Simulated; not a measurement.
# Mg: relaxed, then solved by several methods

What cell, bands and charges does Mg have, and do the methods agree? Methods of the runs shown: PAW, LAPW, crystal datasets and norm-conserving. Its runs: relaxed (PAW); the reference run (LAPW, PAW, crystal datasets and norm-conserving); no relativity (LAPW); spin-orbit coupling on (LAPW and PAW).

Computed with an electronic-structure code (DFT PBE, with the methods named in each step, unless a step's input says otherwise).

**1. The structure to begin with**

The structure is hexagonal, space group P6_3/mmc (No. 194). The conventional cell has a = 3.209 Å, b = 3.209 Å, c = 5.210 Å, α = 90.00°, β = 90.00°, γ = 120.00°. Mg (site symmetry -6m2) is surrounded by 12 Mg at 3.20 to 3.21 Å.

Coordinates:

```
Mg
1.0
     3.20927    0.00000    0.00000
    -1.60464    2.77931    0.00000
     0.00000    0.00000    5.21033
Mg
2
Cartesian
  0.0000 1.8529 1.3026
  1.6046 0.9264 3.9077
```

Atoms are numbered in the order of the input: Mg1, Mg2.

**2. Relaxed, PAW**

Input file input.yaml:

```yaml
crystal:
  lattice:
    - [3.20927, 0.0, 0.0]
    - [-1.604635, 2.7793093476, 0.0]
    - [0.0, 0.0, 5.21033]
  atoms:
    - { symbol: Mg, position: [0.3333333333, 0.6666666667, 0.25] }
    - { symbol: Mg, position: [0.6666666667, 0.3333333333, 0.75] }
kpoints:
  mp_grid: { grid: [18, 18, 10] }
scf:
  occupations: { method: fermi_dirac, width: 0.05 }
hamiltonian:
  xc: pbe
  pseudopotentials: { kind: paw }
output:
  forces: true
  stress: true
  write_density: true
  write_potential: true
  elf: true
  volumetric_format: npy
relax:
  f_tol: 0.003
  max_steps: 80
  cell: {}
```

On the command line:

```sh
> dft run input.yaml --threads 1 --pin off --max-ram 3072MiB --backend cpu --events-out ev --progress --plain --runs-dir out
```

After this run come: The relaxed cell, LAPW; The relaxed cell, PAW; The relaxed cell, crystal datasets; The relaxed cell, norm-conserving; No relativity, LAPW; Spin-orbit coupling on, LAPW; Spin-orbit coupling on, PAW.

Before running it: what results should come out? Wanted: volume, relaxed; gap.

As calculated:

| quantity | value |
| --- | --- |
| volume, relaxed (PAW) | 22.944 Å³/atom, P6_3/mmc |
| gap (LAPW) | none |

Relaxing changes the volume by -1.3 %, to 22.94 Å³/atom. There is no gap at this level; the crystal is a metal here. PAW lies +0.02 GPa from LAPW in pressure. No relativity moves the pressure by +0.04 GPa. Spin-orbit coupling on moves the pressure by less than 0.01 GPa.

**Sources of the measured values.**

Magnesium, hexagonal close-packed (P6₃/mmc)

Q: What is the spacing of the hexagonal planes?
A: STEM fringes in the Mg layers of a Mg/Co multilayer give c/2 = 0.26 ± 0.01 nm, matching bulk Mg [3]. This agrees with the hexagonal close-packed structure but is too coarse to test a computed c.

Q: How stiff is it?
A: Nanoindentation of a diamond-polished polycrystal gives a Young modulus of 38 ± 2 GPa [2], below the usual 45 GPa or so.

Q: How well does it conduct?
A: At room temperature, a film on glass has a resistivity of 5.69 ± 0.06 μΩ cm, above the usual 4.4 μΩ cm or so, probably because of surface oxide or impurities [1]. Phonons and defects supply all of this, so a static, perfect crystal would show none.

Q: What do core-level spectra show?
A: XPS of an argon-sputtered film puts Mg 2p at 48.7 eV [6], a doubtful value about 1 eV below the usual one. In ball-milled Mg(B₃H₈)₂–MgH₂, a small, broad X-ray absorption peak near 1300 eV is assigned to metallic Mg at the surface [5].

Q: How does its deposition compare with sodium's?
A: In tetrahydrofuran, cyclic voltammetry places Mg deposition 0.57 V above that of Na [4], which is not a difference of standard potentials.

Sources

[1] "The highly tunable Mg-Ni-H switchable mirror system" (2005, arXiv:cond-mat/0503147)
[2] "Enhancing Magnesium Bioactivity for Biomedical Applications: Effects of Laser Texturing and Sandblasting on Surface Properties" (2024, doi:10.3390/ma17204978)
[3] "Investigation of the thermal stability of Mg/Co periodic multilayers for EUV applications" (2011, arXiv:1112.1292)
[4] "Magnesium-Sodium Hybrid Battery With High Voltage, Capacity and Cyclability" (2018, doi:10.3389/fchem.2018.00611)
[5] "Thermal Conversion of Unsolvated Mg(B3H8)2 to BH4– in the Presence of MgH2" (2021, doi:10.1021/acsaem.1c00159)
[6] "Destabilized Passivation Layer on Magnesium-Based Intermetallics as Potential Anode Active Materials for Magnesium Ion Batteries" (2019, doi:10.3389/fchem.2019.00007)

Time and hardware: 8 timed runs behind this (inputs of 2 atoms) took 4.8 s to 2 min of wall time each (median 18 s), on one thread of Arm Neoverse V1. The hosts were shared, and the program was a development build.
